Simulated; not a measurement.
# SiO2: element swaps in one structure, part 2 of 3

What happens to the structure of SiO2 under O → S, Si → Pb? Each swap replaces an element on all its sites; cell and atoms are relaxed again.

DFT r2SCAN, scalar-relativistic, plane waves, PAW. Earlier steps stand in the parts before.

### 4 Coarse relaxation (PbS2)

Changes to input.yaml since step 3:

```diff
@@ -21,3 +21,3 @@
 kpoints:
-  mp_grid: { grid: [3, 3, 2] }
+  mp_grid: { grid: [6, 6, 2] }
 hamiltonian:
@@ -30 +30,6 @@
   eigenvalues: true
+relax:
+  adjacent_minimum: "off"
+  f_tol: 0.05
+  max_steps: 60
+  cell: { stress_tol: 0.5 }
```

Command:

```bash
$ dft run input.yaml --threads 2 --pin off --max-ram 5120MiB --backend cpu --events-out ev --progress --plain --runs-dir out
```

What it wrote:

```text
Warning: RAYON_NUM_THREADS=2 ignored (pool sized by the plan → 2); use --threads N
Engine: dft, aarch64-unknown-linux-gnu
Pseudopotentials: kind: paw
Pseudopotential: Pb, paw, valence charge 14, recommended cutoff 500 eV (meta_gga), Pb.paw
Pseudopotential: S, paw, valence charge 6, recommended cutoff 500 eV (meta_gga), S.paw
Functional definition: r2SCAN
  parameter k0 = 0.174
  parameter k1 = 0.065
  parameter a1 = 4.9479
  exchange = r2scan_x(k0 = k0, k1 = k1, a1 = a1)
  correlation = r2scan_c
Crystal: 12 atoms, lattice volume = 390.271 Å³
Basis set: ecut = 500 eV, 9885 PW (Γ), exchange–correlation on 192×192×320 points (64 copies of the dense FFT grid, shifted against one another)
Bands: 64, of which v1, the nominal top of the filled ones, is band 52 counted from 1 (51 counted from 0)
Symmetry: 12 space group operations
Space group: P6322 (ITA 182), of the structure as read, at distance tolerance 7.3e-5 Å
k-points: 14 of 72
Non-local potential: Pb, projectors of the file, l = 0: 2, l = 1: 2, l = 2: 2, l = 3: 2
Non-local potential: S, projectors of the file, l = 0: 2, l = 1: 2, l = 2: 2
PAW form: soft (Blöchl's): semilocal exchange-correlation on the pseudo side does not see the compensation charge
PAW frozen core: Pb, regenerated for the run's functional (the file was generated under x = pbe(κ = 0.804, μ = 0.2195149727645171), c = pbe(β = 0.06672455060314922))
PAW frozen core: S, regenerated for the run's functional (the file was generated under x = pbe(κ = 0.804, μ = 0.2195149727645171), c = pbe(β = 0.06672455060314922))
PAW one-centre angular grid: Pb, 590 points (default); XC on 160 Gauss nodes
PAW one-centre angular grid: S, 302 points (default); XC on 160 Gauss nodes
Initial density: superposition of atomic densities (neutral atoms: chi_scale 0, normalization atom), corrected by the library's trained network
Initial wavefunctions: pseudopotential atomic-orbital guess
Functional: x = r2scan, c = r2scan; τ floored in thin density (d = 2e-4 eV/Å³)
SCF iter   1: F=—  HF=-54895.940893 eV  |F-HF|=—  |Δ(HF+E_count)|=         —  Δρ=6.08e-3  dr2=9.02e-2  dr2_τ=6.02e-1  ethr=1.77e-3  ⟨swp⟩=13.9  Hψ=6566  notcnv=0  defer=17
preconditioner: auto → Resta (q_TF=auto, 2.189 Å⁻¹)  ε∞=2.3  [insulator: Δε(μ)=1.629 eV  Ē_g=16.570 eV  σ=0.100 eV  W_gap=1.00  n_scr=66 (ndim 8)  ℏωp=19.2 eV  f_vac=0.324  D(μ)=0.00/eV (n_scr^D=0)  ε∞_Penn≈2.3]
SCF iter   2: F=—  HF=-54896.202280 eV  |F-HF|=—  |Δ(HF+E_count)|=   2.61e-1  Δρ=3.16e-3  dr2=2.15e-2  dr2_τ=5.72e-4  ethr=8.67e-5  ⟨swp⟩=3.0  Hψ=2132  notcnv=0  defer=92
SCF iter   3: F=—  HF=-54896.213006 eV  |F-HF|=—  |Δ(HF+E_count)|=   1.07e-2  Δρ=4.64e-4  dr2=6.74e-4  dr2_τ=6.30e-5  ethr=2.07e-5  ⟨swp⟩=2.9  Hψ=1614  notcnv=0  defer=92
SCF iter   4: F=—  HF=-54896.213426 eV  |F-HF|=—  |Δ(HF+E_count)|=   4.21e-4  Δρ=1.17e-4  dr2=5.82e-5  dr2_τ=2.84e-6  ethr=6.48e-7  ⟨swp⟩=3.4  Hψ=2041  notcnv=0  defer=92
SCF iter   5: F=—  HF=-54896.213650 eV  |F-HF|=—  |Δ(HF+E_count)|=   2.24e-4  Δρ=3.04e-5  dr2=5.39e-6  dr2_τ=5.67e-7  ethr=5.59e-8  ⟨swp⟩=2.4  Hψ=1485  notcnv=0  defer=92
SCF iter   6: F=—  HF=-54896.213658 eV  |F-HF|=—  |Δ(HF+E_count)|=   7.71e-6  Δρ=8.52e-6  dr2=3.44e-7  dr2_τ=1.13e-8  ethr=5.18e-9  ⟨swp⟩=3.3  Hψ=1718  notcnv=0  defer=92
SCF iter   7: F=-54896.213659 eV  HF=-54896.213659 eV  |F-HF|=8.41e-8  |Δ(HF+E_count)|=   1.04e-6  Δρ=2.73e-6  dr2=4.35e-8  dr2_τ=5.09e-9  ethr=9.62e-11  ⟨swp⟩=20.7  Hψ=7031  notcnv=0
SCF 1 converged in 7 iterations: F = -54896.213659 eV  dr2 = 4.35e-8
relax step   1: F+E_penalty+E_count = -54896.21365917 eV  Δ(F+E_penalty+E_count) = +0.000e0 eV  max|allowed force component| = 6.733e0 eV/Å  Δτ_max = 0.0000 Å  P = +51.654 GPa  Ω = 390.271 Å³  (7 SCF iters, dr2 threshold 1.00e-7 eV, accepted)
Crystal: 12 atoms, lattice volume = 448.030 Å³
Basis set: ecut = 500 eV, 11417 PW (Γ), exchange–correlation on 192×192×320 points (64 copies of the dense FFT grid, shifted against one another)
Initial density: handed on by an earlier stage of this run
Initial wavefunctions: those handed on with the density
iter 1 solved again at ethr=6.44e-4 eV; its pass at ethr=3.10e-3 eV (dr2=6.70e-1 eV) is discarded
SCF iter   1: F=—  HF=-54911.952949 eV  |F-HF|=—  |Δ(HF+E_count)|=         —  Δρ=9.56e-3  dr2=6.90e-1  dr2_τ=1.64e0  ethr=6.44e-4  ⟨swp⟩=3.5  Hψ=6512  notcnv=0  defer=4
preconditioner: auto → Resta (q_TF=auto, 2.139 Å⁻¹)  ε∞=2.3  [insulator: Δε(μ)=1.412 eV  Ē_g=15.480 eV  σ=0.100 eV  W_gap=1.00  n_scr=66 (ndim 8)  ℏωp=17.9 eV  f_vac=0.368  D(μ)=0.00/eV (n_scr^D=0)  ε∞_Penn≈2.3  vacuum switching on, ρ_ref=1.7e-2 e/Å³]
SCF iter   2: F=—  HF=-54913.996060 eV  |F-HF|=—  |Δ(HF+E_count)|=    2.04e0  Δρ=5.66e-3  dr2=1.81e-1  dr2_τ=2.63e-3  ethr=6.44e-4  ⟨swp⟩=5.5  Hψ=2055  notcnv=0  defer=5
SCF iter   3: F=—  HF=-54913.976985 eV  |F-HF|=—  |Δ(HF+E_count)|=   1.91e-2  Δρ=1.80e-3  dr2=1.73e-2  dr2_τ=2.21e-3  ethr=1.74e-4  ⟨swp⟩=4.0  Hψ=2142  notcnv=0  defer=9
SCF iter   4: F=—  HF=-54913.974149 eV  |F-HF|=—  |Δ(HF+E_count)|=   2.84e-3  Δρ=6.58e-4  dr2=1.76e-3  dr2_τ=4.73e-5  ethr=1.66e-5  ⟨swp⟩=2.1  Hψ=1336  notcnv=0  defer=9
SCF iter   5: F=—  HF=-54913.975397 eV  |F-HF|=—  |Δ(HF+E_count)|=   1.25e-3  Δρ=9.83e-5  dr2=7.00e-5  dr2_τ=5.56e-6  ethr=1.69e-6  ⟨swp⟩=2.1  Hψ=1393  notcnv=0  defer=9
SCF iter   6: F=—  HF=-54913.975634 eV  |F-HF|=—  |Δ(HF+E_count)|=   2.37e-4  Δρ=2.77e-5  dr2=4.20e-6  dr2_τ=3.07e-7  ethr=6.73e-8  ⟨swp⟩=3.1  Hψ=1802  notcnv=0  defer=9
SCF iter   7: F=-54913.975639 eV  HF=-54913.975639 eV  |F-HF|=2.40e-7  |Δ(HF+E_count)|=   4.79e-6  Δρ=9.99e-6  dr2=7.34e-7  dr2_τ=6.81e-8  ethr=1.15e-9  ⟨swp⟩=17.3  Hψ=6103  notcnv=0
SCF 2 converged in 7 iterations: F = -54913.975639 eV  dr2 = 7.34e-7
relax step   2: F+E_penalty+E_count = -54913.97563860 eV  Δ(F+E_penalty+E_count) = -1.776e1 eV  max|allowed force component| = 4.443e0 eV/Å  Δτ_max = 0.1303 Å  P = +24.724 GPa  Ω = 448.030 Å³  energy of the carried Pulay correction = -4.725e-3 eV  (7 SCF iters, dr2 threshold 1.20e-6 eV, accepted)
Crystal: 12 atoms, lattice volume = 484.367 Å³
Basis set: ecut = 500 eV, 12355 PW (Γ), exchange–correlation on 192×192×320 points (64 copies of the dense FFT grid, shifted against one another)
iter 1 solved again at ethr=5.52e-4 eV; its pass at ethr=3.10e-3 eV (dr2=5.74e-1 eV) is discarded
SCF iter   1: F=—  HF=-54921.758170 eV  |F-HF|=—  |Δ(HF+E_count)|=         —  Δρ=9.26e-3  dr2=5.79e-1  dr2_τ=1.54e0  ethr=5.52e-4  ⟨swp⟩=3.4  Hψ=5907  notcnv=0
preconditioner: auto → Resta (q_TF=auto, 2.111 Å⁻¹)  ε∞=2.4  [insulator: Δε(μ)=0.951 eV  Ē_g=14.708 eV  σ=0.100 eV  W_gap=1.00  n_scr=72 (ndim 8)  ℏωp=17.2 eV  f_vac=0.346  D(μ)=0.00/eV (n_scr^D=0)  ε∞_Penn≈2.4  vacuum switching on, ρ_ref=1.6e-2 e/Å³]
SCF iter   2: F=—  HF=-54922.654582 eV  |F-HF|=—  |Δ(HF+E_count)|=   8.96e-1  Δρ=4.76e-3  dr2=1.00e-1  dr2_τ=4.54e-3  ethr=5.52e-4  ⟨swp⟩=4.8  Hψ=1836  notcnv=0  defer=1
SCF iter   3: F=—  HF=-54922.654686 eV  |F-HF|=—  |Δ(HF+E_count)|=   1.04e-4  Δρ=1.51e-3  dr2=9.35e-3  dr2_τ=1.12e-3  ethr=9.66e-5  ⟨swp⟩=2.0  Hψ=1435  notcnv=0  defer=56
SCF iter   4: F=—  HF=-54922.656983 eV  |F-HF|=—  |Δ(HF+E_count)|=   2.30e-3  Δρ=4.88e-4  dr2=9.12e-4  dr2_τ=4.01e-5  ethr=8.99e-6  ⟨swp⟩=2.4  Hψ=1295  notcnv=0  defer=56
SCF iter   5: F=—  HF=-54922.657877 eV  |F-HF|=—  |Δ(HF+E_count)|=   8.94e-4  Δρ=9.49e-5  dr2=4.43e-5  dr2_τ=1.73e-6  ethr=8.77e-7  ⟨swp⟩=2.5  Hψ=1387  notcnv=0  defer=56
SCF iter   6: F=—  HF=-54922.657934 eV  |F-HF|=—  |Δ(HF+E_count)|=   5.69e-5  Δρ=1.87e-5  dr2=1.92e-6  dr2_τ=1.23e-7  ethr=4.26e-8  ⟨swp⟩=2.2  Hψ=1545  notcnv=0  defer=56
SCF iter   7: F=-54922.657935 eV  HF=-54922.657936 eV  |F-HF|=1.42e-7  |Δ(HF+E_count)|=   1.97e-6  Δρ=5.95e-6  dr2=3.68e-7  dr2_τ=2.41e-8  ethr=1.15e-9  ⟨swp⟩=16.9  Hψ=6055  notcnv=0
SCF 3 converged in 7 iterations: F = -54922.657935 eV  dr2 = 3.68e-7
relax step   3: F+E_penalty+E_count = -54922.65793549 eV  Δ(F+E_penalty+E_count) = -8.682e0 eV  max|allowed force component| = 2.762e0 eV/Å  Δτ_max = 0.1946 Å  P = +11.612 GPa  Ω = 484.367 Å³  energy of the carried Pulay correction = -7.380e-3 eV  (7 SCF iters, dr2 threshold 1.20e-6 eV, accepted)
[... 13 lines left out ...]
relax step   4: F+E_penalty+E_count = -54926.49312346 eV  Δ(F+E_penalty+E_count) = -3.835e0 eV  max|allowed force component| = 1.232e0 eV/Å  Δτ_max = 0.1947 Å  P = +4.192 GPa  Ω = 507.805 Å³  energy of the carried Pulay correction = -8.981e-3 eV  (8 SCF iters, dr2 threshold 1.20e-6 eV, accepted)
[... 12 lines left out ...]
relax step   5: F+E_penalty+E_count = -54927.64012937 eV  Δ(F+E_penalty+E_count) = -1.147e0 eV  max|allowed force component| = 3.168e-1 eV/Å  Δτ_max = 0.1996 Å  P = +0.399 GPa  Ω = 510.560 Å³  energy of the carried Pulay correction = -9.163e-3 eV  (7 SCF iters, dr2 threshold 1.20e-6 eV, accepted)
[... 12 lines left out ...]
relax step   6: F+E_penalty+E_count = -54927.91647278 eV  Δ(F+E_penalty+E_count) = -2.763e-1 eV  max|allowed force component| = 2.259e-1 eV/Å  Δτ_max = 0.1073 Å  P = -0.275 GPa  Ω = 501.079 Å³  energy of the carried Pulay correction = -8.530e-3 eV  (7 SCF iters, dr2 threshold 1.20e-6 eV, accepted)
[... 12 lines left out ...]
relax step   7: F+E_penalty+E_count = -54928.04584111 eV  Δ(F+E_penalty+E_count) = -1.294e-1 eV  max|allowed force component| = 9.793e-2 eV/Å  Δτ_max = 0.0450 Å  P = -0.062 GPa  Ω = 496.897 Å³  energy of the carried Pulay correction = -8.246e-3 eV  (7 SCF iters, dr2 threshold 1.20e-6 eV, accepted)
[... 12 lines left out ...]
relax step   8: F+E_penalty+E_count = -54928.05983488 eV  Δ(F+E_penalty+E_count) = -1.399e-2 eV  max|allowed force component| = 7.634e-2 eV/Å  Δτ_max = 0.0431 Å  P = +0.052 GPa  Ω = 489.390 Å³  energy of the carried Pulay correction = -7.730e-3 eV  (7 SCF iters, dr2 threshold 5.99e-7 eV, accepted)
[... 11 lines left out ...]
relax step   9: F+E_penalty+E_count = -54928.06083356 eV  Δ(F+E_penalty+E_count) = -9.987e-4 eV  max|allowed force component| = 3.314e-2 eV/Å  Δτ_max = 0.0142 Å  P = -0.054 GPa  Ω = 493.403 Å³  energy of the carried Pulay correction = -8.007e-3 eV  (6 SCF iters, dr2 threshold 3.64e-7 eV, accepted)
Basis set: ecut = 500 eV, 12455 PW (Γ), exchange–correlation on 200×200×384 points (64 copies of the dense FFT grid, shifted against one another)
Initial wavefunctions: pseudopotential atomic-orbital guess (no wavefunctions were taken with the density)
iter 1 solved again at ethr=5.22e-7 eV; its pass at ethr=3.10e-3 eV (dr2=5.42e-4 eV) is discarded
SCF iter   1: F=—  HF=-54928.068434 eV  |F-HF|=—  |Δ(HF+E_count)|=         —  Δρ=1.48e-4  dr2=1.36e-5  dr2_τ=6.01e-5  ethr=5.22e-7  ⟨swp⟩=3.9  Hψ=6721  notcnv=0
preconditioner: auto → LDOS  [insulator: Δε(μ)=0.182 eV  Ē_g=13.556 eV  σ=0.100 eV  W_gap=0.77  n_scr=68 (ndim 8)  ℏωp=17.0 eV  f_vac=0.303  D(μ)=1.60/eV (n_scr^D=2)  ε∞_Penn≈2.6  β→1.0]
SCF iter   2: F=—  HF=-54928.068686 eV  |F-HF|=—  |Δ(HF+E_count)|=   2.52e-4  Δρ=2.02e-5  dr2=1.85e-6  dr2_τ=6.81e-8  ethr=1.31e-8  ⟨swp⟩=2.0  Hψ=1627  notcnv=0
SCF iter   3: F=—  HF=-54928.068713 eV  |F-HF|=—  |Δ(HF+E_count)|=   2.73e-5  Δρ=1.09e-5  dr2=9.48e-7  dr2_τ=3.02e-8  ethr=1.78e-9  ⟨swp⟩=2.1  Hψ=1619  notcnv=0
SCF iter   4: F=—  HF=-54928.068713 eV  |F-HF|=—  |Δ(HF+E_count)|=   2.52e-7  Δρ=4.27e-6  dr2=8.93e-8  dr2_τ=1.93e-9  ethr=9.12e-10  ⟨swp⟩=3.0  Hψ=1852  notcnv=0
SCF iter   5: F=-54928.068713 eV  HF=-54928.068713 eV  |F-HF|=1.60e-9  |Δ(HF+E_count)|=   3.51e-8  Δρ=1.04e-6  dr2=4.02e-9  dr2_τ=1.21e-10  ethr=1.15e-11  ⟨swp⟩=7.0  Hψ=4760  notcnv=0
SCF 10 converged in 5 iterations: F = -54928.068713 eV  dr2 = 4.02e-9
relax step  10: F+E_penalty+E_count = -54928.06871267 eV  Δ(F+E_penalty+E_count) = -7.879e-3 eV  max|allowed force component| = 3.294e-2 eV/Å  Δτ_max = 0.0000 Å  P = -0.049 GPa  Ω = 493.403 Å³  stress off target by 6.26e-2 GPa  SCF on the basis re-selected at this cell (its energy is not comparable with the rows above)  (5 SCF iters)
basis re-selected at this cell: Δ(F+E_penalty+E_count) = -7.879e-3 eV, ΔP = +0.004 GPa vs the last step (what re-selecting the basis moved, of the pressure what is left beyond the Pulay correction that the steps carried, after the strain that the cell walked since its last selection, with what the two solves' SCF thresholds leave and, on support functions, any second-order correction that the steps lacked; it is no measure of the basis error at this ecutwfc). The dense FFT grid was sized anew with the basis: this SCF ran on 50×50×96 points, the steps before it on 48×48×80, so part of this shift can come from that change (see relax.cell in the input reference). This SCF's stress stands 6.26e-2 GPa from its target on what of the cell is left free (relax.cell.stress_tol is 5.00e-1 GPa) and its largest allowed force component is 3.29e-2 eV/Å (relax.f_tol is 5.00e-2 eV/Å): within both
SCF converged after 5 iterations
Free energy (F): -54928.068713 eV
Harris-Foulkes:  -54928.068713 eV  (|F-HF|=1.60e-9)
Internal energy: -54928.060733 eV  (E = F + TS)
E sigma→0 (E₀):  -54928.064723 eV
Entropy (-TS):   -0.007980 eV (-0.665 meV/atom)
Fermi energy:    1.072047 eV
--- Per-component energies (eV) ---
  E_band       = -906.955696
  E_kinetic    = 1994.953492
  E_local      = -9941.256830  (includes V_loc(G=0)·N_el)
  E_nonlocal   = 1641.250927
  E_hartree    = 4042.996410
  E_xc         = -1545.023973
  E_vxc        = -1309.720431  (∫ρ·V_xc dr)
  E_paw        = -46637.753357  (= ΣΔE_a)
  E_vpaw       = -1457.038814  (= ΣTr[D̂ρ^β])
  E_aug_tail   = 0.000086  (compensation charges beyond the density's cutoff)
  E_vtau       = 78.857354  (kinetic-family band-sum trace: ∫τ·v_τ [+ j·A + Jᵃ·Aᵃ] dr)
  E_ewald      = -4486.211363
  E_core_change = 2.983876  (= ΣΔE_core)
  E_smearing   = -0.007980  (= −TS)
  E_closure    = -0.000000  (closes the sum)
  Σ components = -54928.068713   (vs F -54928.068713, Δ=0.00e0)
--- Forces (eV/Å), atoms counted from 1 ---
  atom   1  Pb    -0.00000000     0.00000000     0.03293869
  atom   2  Pb     0.00000000     0.00000000    -0.03293869
  atom   3  Pb    -0.00000000     0.00000000    -0.03293869
  atom   4  Pb     0.00000000    -0.00000000     0.03293869
  atom   5  S      0.00012053    -0.00020876    -0.00000000
  atom   6  S     -0.00012053    -0.00020876    -0.00000000
  atom   7  S      0.00024105    -0.00000000     0.00000000
  atom   8  S      0.00012053     0.00020876     0.00000000
  atom   9  S     -0.00012053     0.00020876     0.00000000
  atom  10  S     -0.00000000    -0.00000000    -0.00000000
  atom  11  S      0.00000000     0.00000000     0.00000000
  atom  12  S     -0.00024105     0.00000000     0.00000000
  max |Σ_I F_I| component: 2.78e-17 eV/Å
--- Stress (GPa, compression-positive) ---
       -0.062647       0.000000       0.000000
        0.000000      -0.062647      -0.000000
        0.000000      -0.000000      -0.022982
  P = ⅓ Tr σ = -0.0494 GPa (-0.494 kbar)
--- Band table (eV; the first three rows and the last of 14) ---
  k-point 0: bands = ["-16.3830", "-16.3803", "-16.3803", "-16.3803", "-16.3803", "-16.3483", "-16.3084", "-16.2677", "-16.2196", "-16.2196", "-16.2194", "-16.2194", "-16.1240", "-16.1240", "-16.1230", "-16.1230", "-16.0876", "-16.0876", "-16.0862", "-16.0862", "-12.6976", "-12.5486", "-10.7468", "-10.7400", "-10.7400", "-10.7396", "-10.7396", "-10.2414", "-7.9195", "-6.5813", "-6.2098", "-5.1499", "-2.9812", "-2.9812", "-2.9536", "-2.9536", "-2.1915", "-2.1560", "-0.8861", "-0.3350", "-0.3350", "-0.1582", "-0.1582", "-0.1443", "0.3232", "0.4582", "0.4582", "0.5997", "0.5997", "0.9092", "0.9092", "0.9534", "0.9534", "1.9786", "2.5906", "4.1164", "5.2016", "5.3651", "5.3651", "6.1320", "6.1320", "6.3860", "6.4943", "7.0402"]
  k-point 1: bands = ["-16.3807", "-16.3807", "-16.3799", "-16.3799", "-16.3699", "-16.3699", "-16.2838", "-16.2838", "-16.2198", "-16.2198", "-16.2192", "-16.2192", "-16.1246", "-16.1246", "-16.1224", "-16.1224", "-16.0879", "-16.0879", "-16.0860", "-16.0860", "-12.6281", "-12.6281", "-10.7406", "-10.7406", "-10.7389", "-10.7389", "-10.5106", "-10.5106", "-7.4123", "-7.4123", "-5.4952", "-5.4952", "-2.9952", "-2.9952", "-2.9391", "-2.9391", "-2.1752", "-2.1752", "-0.6529", "-0.6529", "-0.2552", "-0.2552", "-0.2503", "-0.2503", "0.4426", "0.4426", "0.6218", "0.6218", "0.9273", "0.9273", "0.9433", "0.9433", "1.1354", "1.1354", "3.4076", "3.4076", "5.4741", "5.4741", "5.8573", "5.8573", "5.9386", "5.9386", "6.7005", "6.7005"]
  k-point 2: bands = ["-16.3854", "-16.3818", "-16.3810", "-16.3790", "-16.3746", "-16.3402", "-16.3104", "-16.2664", "-16.2268", "-16.2242", "-16.2193", "-16.2190", "-16.1232", "-16.1223", "-16.1217", "-16.1207", "-16.0902", "-16.0888", "-16.0882", "-16.0869", "-12.6040", "-12.4513", "-11.0430", "-10.8767", "-10.8356", "-10.8166", "-10.5295", "-10.2248", "-7.8019", "-6.5192", "-6.2394", "-5.1761", "-2.8361", "-2.7953", "-2.7753", "-2.6748", "-2.1701", "-2.0355", "-0.9101", "-0.7830", "-0.4333", "-0.3111", "-0.2580", "-0.1744", "0.1069", "0.1156", "0.3478", "0.5391", "0.7468", "0.8456", "0.9026", "0.9161", "1.2966", "2.4150", "2.5420", "3.8178", "5.2725", "5.3010", "5.5472", "6.0943", "6.2822", "6.3347", "6.6392", "6.8208"]
  k-point 13: bands = ["-16.3872", "-16.3872", "-16.3817", "-16.3817", "-16.3355", "-16.3355", "-16.2826", "-16.2826", "-16.2510", "-16.2510", "-16.2182", "-16.2182", "-16.1179", "-16.1179", "-16.1067", "-16.1067", "-16.1048", "-16.1048", "-16.0919", "-16.0919", "-11.8323", "-11.8323", "-11.6149", "-11.6149", "-11.3324", "-11.3324", "-10.2515", "-10.2515", "-6.8503", "-6.8503", "-5.7411", "-5.7411", "-2.3485", "-2.3485", "-2.1675", "-2.1675", "-1.8284", "-1.8284", "-1.0182", "-1.0182", "-0.8580", "-0.8580", "-0.3652", "-0.3652", "0.0069", "0.0069", "0.2512", "0.2512", "0.7535", "0.7535", "0.8467", "0.8467", "1.7483", "1.7483", "2.7375", "2.7375", "4.9390", "4.9390", "5.4749", "5.4749", "6.6198", "6.6198", "7.1635", "7.1635"]
--- Relaxed structure (9 steps of the walk, 9 accepted, 1 SCFs on fresh bases) ---
  F+E_penalty+E_count = -54928.06871267 eV   max|allowed force component| = 3.294e-2 eV/Å   (the final SCF, on the basis selected at the relaxed cell)
  cell:  # Å, volume = 493.4034 Å³
    - [6.584511204376775, 1.4783046613421277e-32, 5.6423842035959065e-34]
    - [-3.2922556021883875, 5.7023539744935565, 2.3479709824673798e-17]
    - [-3.0708013961642322e-33, 4.611064420668515e-17, 13.140878869793358]
  atoms:
    - { symbol: Pb, position: [0.6666666666666666, 0.33333333333333326, 0.9384786561385343] }
    - { symbol: Pb, position: [0.6666666666666666, 0.33333333333333326, 0.5615213438614652] }
    - { symbol: Pb, position: [0.33333333333333326, 0.6666666666666665, 0.061521343861465315] }
    - { symbol: Pb, position: [0.33333333333333326, 0.6666666666666665, 0.43847865613853465] }
    - { symbol: S, position: [-5.551115123125783e-17, 0.27630979286998103, -1.2114195690925508e-18] }
    - { symbol: S, position: [0.27630979286998114, 0.2763097928699811, 0.49999999999999994] }
    - { symbol: S, position: [0.7236902071300187, -1.1954842814624356e-18, 0.49999999999999994] }
    - { symbol: S, position: [0.7236902071300189, 0.7236902071300189, 1.370222612124425e-18] }
    - { symbol: S, position: [5.3489589416043596e-17, 0.7236902071300189, 0.49999999999999994] }
    - { symbol: S, position: [0.6666666666666666, 0.33333333333333326, 0.7499999999999999] }
    - { symbol: S, position: [0.33333333333333326, 0.6666666666666665, 0.24999999999999997] }
    - { symbol: S, position: [0.27630979286998114, -1.1954842814624364e-18, 7.940152151593759e-20] }
```

Run time: 7.8 min. Hardware: 2 threads of Arm Neoverse V1, shared host; peak memory 1.7 GiB.

Relaxation path:

| step | energy from step 1 (eV/cell) | largest force component (eV/Å) | pressure (GPa) | volume (Å³) |
| --- | --- | --- | --- | --- |
| 1 | 0.0000 | 6.7327 | 51.65 | 390.27 |
| 2 | -17.7620 | 4.4433 | 24.72 | 448.03 |
| 3 | -26.4443 | 2.7619 | 11.61 | 484.37 |
| 4 | -30.2795 | 1.2322 | 4.19 | 507.81 |
| 5 | -31.4265 | 0.3168 | 0.40 | 510.56 |
| 6 | -31.7028 | 0.2259 | -0.28 | 501.08 |
| 7 | -31.8322 | 0.0979 | -0.06 | 496.90 |
| 8 | -31.8462 | 0.0763 | 0.05 | 489.39 |
| 9 | -31.8472 | 0.0331 | -0.05 | 493.40 |
| 10 | -31.8551 | 0.0329 | -0.05 | 493.40 |

Step 1 is the start. Step 10 repeats the geometry before it on a plane-wave basis chosen anew for that cell, so its energy need not be comparable with the rows above.

|  | before | after | change |
| --- | --- | --- | --- |
| a (Å) | 6.423 | 6.585 | +2.5 % |
| b (Å) | 6.423 | 6.585 | +2.5 % |
| c (Å) | 10.924 | 13.141 | +20.3 % |
| volume (Å³/atom) | 32.52 | 41.12 | +26.4 % |
| shortest distance (Å) | 2.043 | 2.477 | +21.2 % |
| space group (0.01 Å) | P6_322 | P6_322 | same |

Forces and stress were held to the start's 12 operations: a distortion of lower symmetry was not tested.

(Part 2 of 3 ends here.)
